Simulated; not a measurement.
# CH₈BNSi: one molecule under many settings

Aim: run CH₈BNSi under a spread of inputs, and see what each costs and gives.

The runs use an electronic-structure code, Gaussian basis; the settings change from run to run.

## 1. The molecule

The structure was relaxed beforehand with PBE0-D4 in a triple-zeta def2 set.

SMILES `CB[SiH2]N`, 12 atoms, charge 0, spin multiplicity 1.

Atoms are counted from 1 here; the program's logs count them from 0.

Bond lengths: C1–B2 1.555 Å, C1–H5 1.091 Å, C1–H6 1.102 Å, C1–H7 1.095 Å, B2–Si3 2.013 Å, B2–H8 1.204 Å, Si3–N4 1.726 Å, Si3–H9 1.505 Å, Si3–H10 1.493 Å, N4–H11 1.007 Å, N4–H12 1.007 Å. Angles: B2–C1–H5 116.6°, B2–C1–H6 106.0°, B2–C1–H7 111.8°, H5–C1–H6 107.7°, H5–C1–H7 109.5°, H6–C1–H7 104.4°, C1–B2–Si3 122.7°, C1–B2–H8 117.3°, Si3–B2–H8 119.9°, B2–Si3–N4 111.4°, B2–Si3–H9 106.3°, B2–Si3–H10 111.6°, N4–Si3–H9 115.0°, N4–Si3–H10 107.8°, H9–Si3–H10 104.6°, Si3–N4–H11 120.8°, Si3–N4–H12 118.8°, H11–N4–H12 110.8°.

## 2. r2SCAN/x2c-TZVPPall

Options: a grid of angular degree 47.

Contents of in.yaml:

```yaml
crystal:
  periodic: [false, false, false]
  atoms:
    - {symbol: C, position_ang: [-1.030719, 1.833299, -0.248423]}
    - {symbol: B, position_ang: [-0.822905, 0.329694, 0.087721]}
    - {symbol: Si, position_ang: [0.969409, -0.576848, -0.043874]}
    - {symbol: N, position_ang: [0.822195, -2.289182, 0.116762]}
    - {symbol: H, position_ang: [-0.201306, 2.342714, -0.741329]}
    - {symbol: H, position_ang: [-1.208690, 2.337977, 0.714617]}
    - {symbol: H, position_ang: [-1.951918, 2.000268, -0.817214]}
    - {symbol: H, position_ang: [-1.773972, -0.278474, 0.504906]}
    - {symbol: H, position_ang: [1.854005, 0.083327, 0.979599]}
    - {symbol: H, position_ang: [1.631695, -0.295478, -1.352098]}
    - {symbol: H, position_ang: [1.632988, -2.883959, 0.057466]}
    - {symbol: H, position_ang: [0.156018, -2.658538, 0.775769]}
basis:
  gaussian: {orbitals: x2c-TZVPPall, final_grid: {core_spheres: 20, valence_spheres: 16, degree: 47}}
hamiltonian: {xc: {name: r2SCAN}}
output: {forces: true}
```

Command:

```sh
$ dft run in.yaml --threads 2 --pin off --events-out ev --progress --plain --max-ram 4352MiB
```

What it wrote:

```text
Functional definition: r2SCAN
  name "r2SCAN"
  cite "Furness, Kaplan, Ning, Perdew & Sun, J. Phys. Chem. Lett. 11, 8208 (2020) doi:10.1021/acs.jpclett.0c02405"
  cite "Furness, Kaplan, Ning, Perdew & Sun, J. Phys. Chem. Lett. 11, 9248 (2020) doi:10.1021/acs.jpclett.0c03077"
  parent r2scan
  parameter k0 = 0.174
  parameter k1 = 0.065
  parameter a1 = 4.9479
  exchange = r2scan_x(k0 = k0, k1 = k1, a1 = a1)
  correlation = r2scan_c
1279 factors; their error is unknown
mean field evaluation 1: about -11214.4102 eV, gradient 8.2e1 eV
mean field evaluation 2: about -11184.3285 eV, gradient 1.2e2 eV
mean field evaluation 4: about -11227.8720 eV, gradient 9.4e0 eV
mean field evaluation 8: about -11228.0954 eV, gradient 2.2e-1 eV
mean field evaluation 16: about -11228.0657 eV, gradient 3.2e-4 eV
mean field -11228.06568775 eV, -412.6238033684 hartree, gradient 2.2e-5 eV, S^2 0.000000; 0 other end points of the search recorded, 0 dependent functions left out
the calculation of the forces begins
reference -11228.06570173 eV, -412.6238038825 hartree; 20, 20 occupied and 227, 227 virtual orbitals, 1279 factors
Total energy: -11228.06570173 eV, -412.6238038825 hartree
Relativity: scalar
Atom 0 at    -1.030719     1.833299    -0.248423 Å, force     0.015106    -0.015204    -0.013920 eV/Å
Atom 1 at    -0.822905     0.329694     0.087721 Å, force     0.009151    -0.017586     0.013299 eV/Å
Atom 2 at     0.969409    -0.576848    -0.043874 Å, force    -0.022842     0.026901    -0.008318 eV/Å
Atom 3 at     0.822195    -2.289182     0.116762 Å, force    -0.010412     0.011094    -0.051162 eV/Å
Atom 4 at    -0.201306     2.342714    -0.741329 Å, force    -0.023172     0.004753     0.014696 eV/Å
Atom 5 at    -1.208690     2.337977     0.714617 Å, force    -0.007992     0.000955    -0.026851 eV/Å
Atom 6 at    -1.951918     2.000268    -0.817214 Å, force     0.013859     0.016782     0.022476 eV/Å
Atom 7 at    -1.773972    -0.278474     0.504906 Å, force     0.014835     0.011532    -0.007319 eV/Å
Atom 8 at     1.854005     0.083327     0.979599 Å, force    -0.000941     0.014891    -0.016355 eV/Å
Atom 9 at     1.631695    -0.295478    -1.352098 Å, force    -0.000994    -0.001374     0.030301 eV/Å
Atom 10 at     1.632988    -2.883959     0.057466 Å, force     0.001480    -0.030173     0.024706 eV/Å
Atom 11 at     0.156018    -2.658538     0.775769 Å, force     0.011924    -0.022570     0.018448 eV/Å
Dipole moment:    -0.087038    -0.043515     0.137336 e Å
```

Wall time 7.5 s (2 threads of Arm Neoverse V2, shared host).

Largest force 0.053 eV/Å, dipole 0.81 D.

## 3. rPW86-PBE/def2-SVPD

This run has atoms shaken by 0.15 Å.

Contents of in.yaml:

```yaml
crystal:
  periodic: [false, false, false]
  atoms:
    - {symbol: C, position_ang: [-1.074087, 1.978369, -0.265302]}
    - {symbol: B, position_ang: [-1.027573, 0.360516, 0.067697]}
    - {symbol: Si, position_ang: [1.083607, -0.595405, 0.090622]}
    - {symbol: N, position_ang: [0.729474, -2.240749, 0.357231]}
    - {symbol: H, position_ang: [-0.505451, 2.157124, -0.521084]}
    - {symbol: H, position_ang: [-1.160116, 2.493897, 0.596107]}
    - {symbol: H, position_ang: [-2.058278, 1.934587, -1.031038]}
    - {symbol: H, position_ang: [-1.780509, -0.180089, 0.611490]}
    - {symbol: H, position_ang: [2.045761, -0.246781, 0.907585]}
    - {symbol: H, position_ang: [1.581009, -0.266221, -1.318400]}
    - {symbol: H, position_ang: [1.755058, -2.637526, -0.136475]}
    - {symbol: H, position_ang: [0.053247, -2.629564, 0.921163]}
basis:
  gaussian: {orbitals: def2-SVPD}
hamiltonian: {xc: {name: rPW86-PBE}}
output: {forces: true}
```

The command is unchanged.

What it wrote:

```text
Functional definition: rPW86-PBE
  name "rPW86-PBE"
  cite "Murray, Lee & Langreth, J. Chem. Theory Comput. 5, 2754 (2009) doi:10.1021/ct900365q"
  cite "Perdew, Burke & Ernzerhof, Phys. Rev. Lett. 77, 3865 (1996) doi:10.1103/PhysRevLett.77.3865"
  parent pbe
  exchange = rpw86_x
  correlation = pbe_c
1243 factors; their error is unknown
mean field evaluation 1: about -11189.7499 eV, gradient 9.4e1 eV
mean field evaluation 2: about -11124.0138 eV, gradient 1.5e2 eV
mean field evaluation 4: about -11209.2709 eV, gradient 1.4e1 eV
mean field evaluation 8: about -11209.8202 eV, gradient 1.7e-1 eV
mean field evaluation 16: about -11209.7792 eV, gradient 1.4e-3 eV
mean field -11209.77922087 eV, -411.9517881059 hartree, gradient 9.7e-6 eV, S^2 0.000000; 0 other end points of the search recorded, 0 dependent functions left out
the calculation of the forces begins
reference -11209.77936582 eV, -411.9517934325 hartree; 20, 20 occupied and 128, 128 virtual orbitals, 1243 factors
Total energy: -11209.77936582 eV, -411.9517934325 hartree
Atom 0 at    -1.074087     1.978369    -0.265302 Å, force   -59.151895   -22.958080    21.871288 eV/Å
Atom 1 at    -1.027573     0.360516     0.067697 Å, force     5.733264     3.821630    -0.623760 eV/Å
Atom 2 at     1.083607    -0.595405     0.090622 Å, force    -6.125723     1.027133    -3.528484 eV/Å
Atom 3 at     0.729474    -2.240749     0.357231 Å, force     6.109643     0.015533    -4.366416 eV/Å
Atom 4 at    -0.505451     2.157124    -0.521084 Å, force    57.792514    18.282958   -27.590300 eV/Å
Atom 5 at    -1.160116     2.493897     0.596107 Å, force    -1.552943     1.979285     3.481209 eV/Å
Atom 6 at    -2.058278     1.934587    -1.031038 Å, force     2.378817     1.019130     1.871237 eV/Å
Atom 7 at    -1.780509    -0.180089     0.611490 Å, force    -3.388558    -2.240780     1.588069 eV/Å
Atom 8 at     2.045761    -0.246781     0.907585 Å, force     3.571186     1.886508     3.143305 eV/Å
Atom 9 at     1.581009    -0.266221    -1.318400 Å, force     0.125060    -0.434845     0.200939 eV/Å
Atom 10 at     1.755058    -2.637526    -0.136475 Å, force    -4.172670    -0.406559     2.495816 eV/Å
Atom 11 at     0.053247    -2.629564     0.921163 Å, force    -1.318696    -1.991914     1.457094 eV/Å
Dipole moment:    -0.048050    -0.061722     0.077206 e Å
```

It took 6.5 s on 2 threads of Arm Neoverse V2, shared host.

Largest force 67.115 eV/Å, dipole 0.53 D.

## 4. SVWN5/def2-SVP

Contents of in.yaml:

```yaml
crystal:
  periodic: [false, false, false]
  atoms:
    - {symbol: C, position_ang: [-1.030719, 1.833299, -0.248423]}
    - {symbol: B, position_ang: [-0.822905, 0.329694, 0.087721]}
    - {symbol: Si, position_ang: [0.969409, -0.576848, -0.043874]}
    - {symbol: N, position_ang: [0.822195, -2.289182, 0.116762]}
    - {symbol: H, position_ang: [-0.201306, 2.342714, -0.741329]}
    - {symbol: H, position_ang: [-1.208690, 2.337977, 0.714617]}
    - {symbol: H, position_ang: [-1.951918, 2.000268, -0.817214]}
    - {symbol: H, position_ang: [-1.773972, -0.278474, 0.504906]}
    - {symbol: H, position_ang: [1.854005, 0.083327, 0.979599]}
    - {symbol: H, position_ang: [1.631695, -0.295478, -1.352098]}
    - {symbol: H, position_ang: [1.632988, -2.883959, 0.057466]}
    - {symbol: H, position_ang: [0.156018, -2.658538, 0.775769]}
basis:
  gaussian: {orbitals: def2-SVP}
hamiltonian: {xc: {name: SVWN5}}
output: {forces: true}
```

Launched as before.

What it wrote:

```text
Functional definition: SVWN5
  name "SVWN5"
  cite "Dirac, Proc. Camb. Phil. Soc. 26, 376 (1930) doi:10.1017/S0305004100016108"
  cite "Slater, Phys. Rev. 81, 385 (1951) doi:10.1103/PhysRev.81.385"
  cite "Vosko, Wilk & Nusair, Can. J. Phys. 58, 1200 (1980) doi:10.1139/p80-159"
  exchange = slater_x
  correlation = vwn5_c
1144 factors; their error is unknown
mean field evaluation 1: about -11128.9663 eV, gradient 7.9e1 eV
mean field evaluation 2: about -11077.2076 eV, gradient 1.4e2 eV
mean field evaluation 4: about -11142.8509 eV, gradient 1.1e1 eV
mean field evaluation 8: about -11143.1930 eV, gradient 3.3e-1 eV
mean field evaluation 16: about -11143.1332 eV, gradient 1.9e-4 eV
mean field -11143.13317077 eV, -409.5025909390 hartree, gradient 1.5e-5 eV, S^2 0.000000; 0 other end points of the search recorded, 0 dependent functions left out
the calculation of the forces begins
reference -11143.13320852 eV, -409.5025923261 hartree; 20, 20 occupied and 80, 80 virtual orbitals, 1144 factors
Total energy: -11143.13320852 eV, -409.5025923261 hartree
Atom 0 at    -1.030719     1.833299    -0.248423 Å, force     0.257387    -0.769932     0.039365 eV/Å
Atom 1 at    -0.822905     0.329694     0.087721 Å, force     0.523235     0.406303    -0.244715 eV/Å
Atom 2 at     0.969409    -0.576848    -0.043874 Å, force    -0.509702    -0.067286     0.077932 eV/Å
Atom 3 at     0.822195    -2.289182     0.116762 Å, force    -0.122893     0.454068    -0.396153 eV/Å
Atom 4 at    -0.201306     2.342714    -0.741329 Å, force     0.478374     0.283640    -0.260508 eV/Å
Atom 5 at    -1.208690     2.337977     0.714617 Å, force    -0.132300     0.221146     0.496727 eV/Å
Atom 6 at    -1.951918     2.000268    -0.817214 Å, force    -0.531074     0.074729    -0.257169 eV/Å
Atom 7 at    -1.773972    -0.278474     0.504906 Å, force    -0.413966    -0.291774     0.209376 eV/Å
Atom 8 at     1.854005     0.083327     0.979599 Å, force     0.211021     0.239436     0.234947 eV/Å
Atom 9 at     1.631695    -0.295478    -1.352098 Å, force     0.160390     0.115829    -0.300337 eV/Å
Atom 10 at     1.632988    -2.883959     0.057466 Å, force     0.609905    -0.432162    -0.082619 eV/Å
Atom 11 at     0.156018    -2.658538     0.775769 Å, force    -0.530377    -0.233998     0.483155 eV/Å
Dipole moment:    -0.094567    -0.035154     0.146935 e Å
```

Wall time 0.85 s (2 threads of Arm Neoverse V2, shared host).

Largest force 0.813 eV/Å, dipole 0.86 D.

## 5. wB97X-V/6-31G

Options: charge +1, multiplicity 2, high accuracy.

Edit in.yaml of step 4 so:

```diff
@@ -16,4 +16,7 @@
 basis:
-  gaussian: {orbitals: def2-SVP}
-hamiltonian: {xc: {name: SVWN5}}
+  gaussian: {orbitals: 6-31G}
+total_charge: 1
+magnetization: {spin_polarized: true, initial_magnetization: 1}
+hamiltonian: {xc: {name: wB97X-V}}
+accuracy: high
 output: {forces: true}
```

Same command.

What it wrote:

```text
Functional definition: wB97X-V
  name "wB97X-V"
  cite "Mardirossian & Head-Gordon, Phys. Chem. Chem. Phys. 16, 9904 (2014) doi:10.1039/C3CP54374A"
  cite "Becke, J. Chem. Phys. 107, 8554 (1997) doi:10.1063/1.475007"
  cite "Vydrov & Van Voorhis, J. Chem. Phys. 133, 244103 (2010) doi:10.1063/1.3521275"
  parameter omega = 0.3/bohr
  parameter cx = 0.167
  parameter cx1 = 0.603
  parameter cx2 = 1.194
  parameter css0 = 0.556
  parameter css1 = -0.257
  parameter cos0 = 1.219
  parameter cos1 = -1.850
  parameter b = 6.0
  parameter c = 0.01
  exchange = spin_sum(e_x_unif_sr(omega)*poly(b97_u_x, 1 - cx, cx1, cx2)) + cx*exact_x_sr(omega) + exact_x_lr(omega)
  correlation = spin_sum(e_c_pw_same_spin*poly(b97_u_same, css0, css1))
      + integral(e_c_pw_opposite_spin*poly(b97_u_opposite, cos0, cos1)) + vv10(b, c)
1513 factors; integrals over basis functions are off by at most 4.7e-9 eV
401 factors; integrals over basis functions are off by at most 2.0e-9 eV
mean field evaluation 1: about -11188.1217 eV, gradient 4.5e1 eV
mean field evaluation 2: about -11183.5602 eV, gradient 5.3e1 eV
mean field evaluation 4: about -11197.0463 eV, gradient 3.3e0 eV
mean field evaluation 8: about -11197.3327 eV, gradient 4.2e-1 eV
mean field evaluation 16: about -11197.5009 eV, gradient 6.4e-3 eV
mean field evaluation 32: about -11197.5009 eV, gradient 3.5e-7 eV
mean field -11197.50085743 eV, -411.5005665717 hartree, gradient 5.1e-8 eV, S^2 0.760329; 2 other end points of the search recorded, 0 dependent functions left out
the calculation of the forces begins
reference -11197.50085727 eV, -411.5005665662 hartree; 20, 19 occupied and 36, 37 virtual orbitals, 1513 factors
Total energy: -11197.50085727 eV, -411.5005665662 hartree
Atom 0 at    -1.030719     1.833299    -0.248423 Å, force     0.475792    -0.237182    -0.036856 eV/Å
Atom 1 at    -0.822905     0.329694     0.087721 Å, force    -1.220257     0.464212     0.277531 eV/Å
Atom 2 at     0.969409    -0.576848    -0.043874 Å, force    -0.127654     3.296109    -1.754060 eV/Å
Atom 3 at     0.822195    -2.289182     0.116762 Å, force     0.827087    -1.314686     1.844450 eV/Å
Atom 4 at    -0.201306     2.342714    -0.741329 Å, force     0.040048     0.141177    -0.083222 eV/Å
Atom 5 at    -1.208690     2.337977     0.714617 Å, force    -0.015092     0.074972     0.153692 eV/Å
Atom 6 at    -1.951918     2.000268    -0.817214 Å, force    -0.078147    -0.085516    -0.095489 eV/Å
Atom 7 at    -1.773972    -0.278474     0.504906 Å, force     0.257037    -0.241560    -0.029913 eV/Å
Atom 8 at     1.854005     0.083327     0.979599 Å, force     0.101309    -0.372860     0.533469 eV/Å
Atom 9 at     1.631695    -0.295478    -1.352098 Å, force     0.262260    -0.300669     0.026528 eV/Å
Atom 10 at     1.632988    -2.883959     0.057466 Å, force     0.333129    -0.896190    -0.993808 eV/Å
Atom 11 at     0.156018    -2.658538     0.775769 Å, force    -0.855512    -0.527808     0.157678 eV/Å
Dipole moment:     0.383403    -0.862129     0.326774 e Å
```

Run time: 56 s. Hardware: 2 threads of Arm Neoverse V2, shared host; peak memory 0.63 GiB.

Largest force 3.736 eV/Å, ⟨S²⟩ 0.760.

## 6. PBE-QIDH/cc-pVTZ

Options: atoms shaken by 0.03 Å.

Contents of in.yaml:

```yaml
crystal:
  periodic: [false, false, false]
  atoms:
    - {symbol: C, position_ang: [-1.050874, 1.875478, -0.252775]}
    - {symbol: B, position_ang: [-0.810208, 0.315140, 0.095006]}
    - {symbol: Si, position_ang: [0.943971, -0.612179, -0.043734]}
    - {symbol: N, position_ang: [0.810856, -2.308507, 0.100614]}
    - {symbol: H, position_ang: [-0.208577, 2.350654, -0.728509]}
    - {symbol: H, position_ang: [-1.174365, 2.369544, 0.684593]}
    - {symbol: H, position_ang: [-1.955566, 2.037151, -0.821260]}
    - {symbol: H, position_ang: [-1.798428, -0.304082, 0.506168]}
    - {symbol: H, position_ang: [1.806853, 0.055977, 1.015960]}
    - {symbol: H, position_ang: [1.671117, -0.266599, -1.381233]}
    - {symbol: H, position_ang: [1.610395, -2.895491, 0.041212]}
    - {symbol: H, position_ang: [0.151950, -2.672686, 0.756854]}
basis:
  gaussian: {orbitals: cc-pVTZ}
hamiltonian: {xc: {name: PBE-QIDH}}
output: {forces: true}
```

Launched as before.

What it wrote:

```text
Functional definition: PBE-QIDH
  name "PBE-QIDH"
  cite "Brémond, Sancho-García, Pérez-Jiménez & Adamo, J. Chem. Phys. 141, 031101 (2014) doi:10.1063/1.4890314"
  cite "Perdew, Burke & Ernzerhof, Phys. Rev. Lett. 77, 3865 (1996) doi:10.1103/PhysRevLett.77.3865"
  parameter a = 3^(-1/3)
  parameter c = 1/3
  exchange = (1 - a)*pbe_x + a*exact_x
  correlation = (1 - c)*pbe_c + c*(mp2_os + mp2_ss)
1330 factors; integrals over basis functions are off by at most 1.3e-3 eV
mean field evaluation 1: about -11191.1677 eV, gradient 4.9e1 eV
mean field evaluation 2: about -11191.3044 eV, gradient 4.9e1 eV
mean field evaluation 4: about -11196.1407 eV, gradient 3.5e0 eV
mean field evaluation 8: about -11196.1781 eV, gradient 4.5e-2 eV
mean field evaluation 16: about -11196.1781 eV, gradient 8.6e-5 eV
mean field -11196.17812561 eV, -411.4519570739 hartree, gradient 6.1e-6 eV, S^2 0.000000; 0 other end points of the search recorded, 0 dependent functions left out
8 core orbitals not correlated: weight in the atoms' cores, before any rotation towards them, 1.000 or more for the frozen orbitals, at most 0.000 for the correlated occupied ones
reference -11196.17813899 eV, -411.4519575656 hartree; 12, 12 occupied and 216, 216 virtual orbitals, 1330 factors
second order -18.95964200 eV of doubles, -0.00000000 eV of singles
the calculation of the forces begins
Total energy: -11202.49801965 eV, -411.6842088963 hartree
Atom 0 at    -1.050874     1.875478    -0.252775 Å, force     0.693547    -1.731171    -0.150284 eV/Å
Atom 1 at    -0.810208     0.315140     0.095006 Å, force    -1.398374     0.790190    -0.149635 eV/Å
Atom 2 at     0.943971    -0.612179    -0.043734 Å, force     1.180072     0.899720    -0.673820 eV/Å
Atom 3 at     0.810856    -2.308507     0.100614 Å, force    -0.304414    -0.073779    -0.067882 eV/Å
Atom 4 at    -0.208577     2.350654    -0.728509 Å, force     0.152553     0.109112    -0.296456 eV/Å
Atom 5 at    -1.174365     2.369544     0.684593 Å, force    -0.285407     0.416690     0.878237 eV/Å
Atom 6 at    -1.955566     2.037151    -0.821260 Å, force    -0.186755     0.004464    -0.099736 eV/Å
Atom 7 at    -1.798428    -0.304082     0.506168 Å, force     0.667461     0.419670    -0.216688 eV/Å
Atom 8 at     1.806853     0.055977     1.015960 Å, force    -0.167404    -0.179869    -0.237539 eV/Å
Atom 9 at     1.671117    -0.266599    -1.381233 Å, force    -0.560361    -0.321563     0.948125 eV/Å
Atom 10 at     1.610395    -2.895491     0.041212 Å, force     0.338943    -0.229643    -0.037420 eV/Å
Atom 11 at     0.151950    -2.672686     0.756854 Å, force    -0.129862    -0.103819     0.103097 eV/Å
Dipole moment:    -0.074556    -0.116781     0.150821 e Å
```

It took 16 s on 2 threads of Arm Neoverse V2, shared host; peak memory 0.72 GiB.

Largest force 1.871 eV/Å, dipole 0.98 D.

## 7. revPBE0/cc-pVTZ

Options: charge -1, multiplicity 2, restricted open-shell orbitals.

Contents of in.yaml:

```yaml
crystal:
  periodic: [false, false, false]
  atoms:
    - {symbol: C, position_ang: [-1.030719, 1.833299, -0.248423]}
    - {symbol: B, position_ang: [-0.822905, 0.329694, 0.087721]}
    - {symbol: Si, position_ang: [0.969409, -0.576848, -0.043874]}
    - {symbol: N, position_ang: [0.822195, -2.289182, 0.116762]}
    - {symbol: H, position_ang: [-0.201306, 2.342714, -0.741329]}
    - {symbol: H, position_ang: [-1.208690, 2.337977, 0.714617]}
    - {symbol: H, position_ang: [-1.951918, 2.000268, -0.817214]}
    - {symbol: H, position_ang: [-1.773972, -0.278474, 0.504906]}
    - {symbol: H, position_ang: [1.854005, 0.083327, 0.979599]}
    - {symbol: H, position_ang: [1.631695, -0.295478, -1.352098]}
    - {symbol: H, position_ang: [1.632988, -2.883959, 0.057466]}
    - {symbol: H, position_ang: [0.156018, -2.658538, 0.775769]}
basis:
  gaussian: {orbitals: cc-pVTZ}
total_charge: -1
magnetization: {spin_polarized: false, initial_magnetization: 1}
hamiltonian: {xc: {name: revPBE0}}
```

Same command.

What it wrote:

```text
Functional definition: revPBE0
  name "revPBE0"
  cite "Zhang & Yang, Phys. Rev. Lett. 80, 890 (1998) doi:10.1103/PhysRevLett.80.890"
  cite "Adamo & Barone, J. Chem. Phys. 110, 6158 (1999) doi:10.1063/1.478522"
  cite "Perdew, Burke & Ernzerhof, Phys. Rev. Lett. 77, 3865 (1996) doi:10.1103/PhysRevLett.77.3865"
  parameter a = 0.25
  parameter kappa = 1.245
  parameter beta = 0.06672455060314922
  exchange = (1 - a)*pbe_x(kappa = kappa, mu = beta*pi^2/3) + a*exact_x
  correlation = pbe_c(beta = beta)
1327 factors; their error is unknown
mean field evaluation 1: about -11204.0482 eV, gradient 5.0e1 eV
mean field evaluation 2: about -11194.8196 eV, gradient 6.7e1 eV
mean field evaluation 4: about -11209.8359 eV, gradient 3.7e0 eV
mean field evaluation 8: about -11209.8796 eV, gradient 1.4e-1 eV
mean field evaluation 16: about -11209.9036 eV, gradient 9.7e-5 eV
mean field -11209.90355411 eV, -411.9563572680 hartree, gradient 2.2e-5 eV, S^2 0.750000; 0 other end points of the search recorded, 0 dependent functions left out
reference -11209.90359814 eV, -411.9563588861 hartree; 21, 20 occupied and 215, 216 virtual orbitals, 1327 factors
Total energy: -11209.90359814 eV, -411.9563588861 hartree
```

Wall time 7.5 s (2 threads of Arm Neoverse V2, shared host); peak memory 0.58 GiB.

[end of part 1 of 2]
